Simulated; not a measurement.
Program: an electronic-structure code.

input.yaml

```yaml
crystal:
  lattice:
    - [7.86, 0.0, 0.0]
    - [0.0, 6.12, 0.0]
    - [0.0, 0.0, 18.95609]
  atoms:
    - { symbol: La, position: [0.25, 0.25, 0.112602] }
    - { symbol: La, position: [0.49851411, 0.8067712, 0.20176265] }
    - { symbol: O, position: [0.0625, 0.0, 0.0976399] }
    - { symbol: O, position: [0.25220408, 0.08783303, 0.21756977] }
    - { symbol: O, position: [0.375, 0.0, 0.0527535] }
    - { symbol: La, position: [0.65397958, 0.18670175, 0.33591795] }
    - { symbol: La, position: [0.40234977, 0.83471943, 0.42904249] }
    - { symbol: O, position: [0.37176175, 0.22846658, 0.38316368] }
    - { symbol: O, position: [0.16653642, -0.21308302, 0.48237911] }
    - { symbol: O, position: [0.0915712, -0.12479442, 0.32689992] }
    - { symbol: La, position: [0.75, 0.25, 0.112602] }
    - { symbol: La, position: [1.01159265, 0.83853632, 0.20751262] }
    - { symbol: O, position: [0.5625, 0.0, 0.0976399] }
    - { symbol: O, position: [0.77984883, 0.07063132, 0.21285336] }
    - { symbol: O, position: [0.875, 0.0, 0.0527535] }
    - { symbol: La, position: [1.15275265, 0.26680765, 0.31769574] }
    - { symbol: La, position: [0.93346248, 0.85143813, 0.42902538] }
    - { symbol: O, position: [0.89726265, 0.24526542, 0.3769245] }
    - { symbol: O, position: [0.65988837, -0.02171326, 0.45210463] }
    - { symbol: O, position: [0.57036676, -0.16335963, 0.31064854] }
    - { symbol: Ge, position: [0.71772914, 0.44188992, 0.56611132] }
    - { symbol: H, position: [0.73229905, 0.1930968, 0.5535088] }
    - { symbol: H, position: [0.86729019, 0.56496963, 0.51824075] }
    - { symbol: H, position: [0.53932522, 0.53489019, 0.54000465] }
    - { symbol: H, position: [0.74715157, 0.49794121, 0.65534867] }
basis:
  ecutwfc: 500.0
kpoints:
  mp_grid: { grid: [1, 2, 1] }
hamiltonian:
  xc: r2scan
  dispersion: d3bj
  pseudopotentials: { kind: paw, paw: { folder: soft_1 } }
scf:
  occupations: { method: fermi_dirac, width: 0.05 }
  lower_state_search: "off"
  max_iter: 73
md:
  timestep: 0.75
  n_steps: 25
  ensemble: nvt_nose_hoover
  temperature: 750.0
  initial_velocities: maxwell_boltzmann
  seed: 809227
  nose_hoover: { tau: 200.0, chain_length: 5 }
  constraints: [{ sites: [0, 2, 4, 10, 12, 14] }]
  masses: [{ species: La, mass: 0.0 }]
```

Command:

```bash
$ dft run input.yaml --threads 4 --pin off --max-ram 10240MiB --backend cpu --events-out ev --progress --plain --runs-dir out
```

Problem. Does this input run?

Solution. The input was rejected before any iteration.

```
Error: invalid value for `md.masses[].mass`: must be finite and > 0; got 0 u
```

The r2SCAN-D3(BJ) dynamics run behind this (25 atoms in its input) lasted 0.01 s of wall time on 4 threads of Arm Neoverse V2. The host was shared, and the program was a development build.
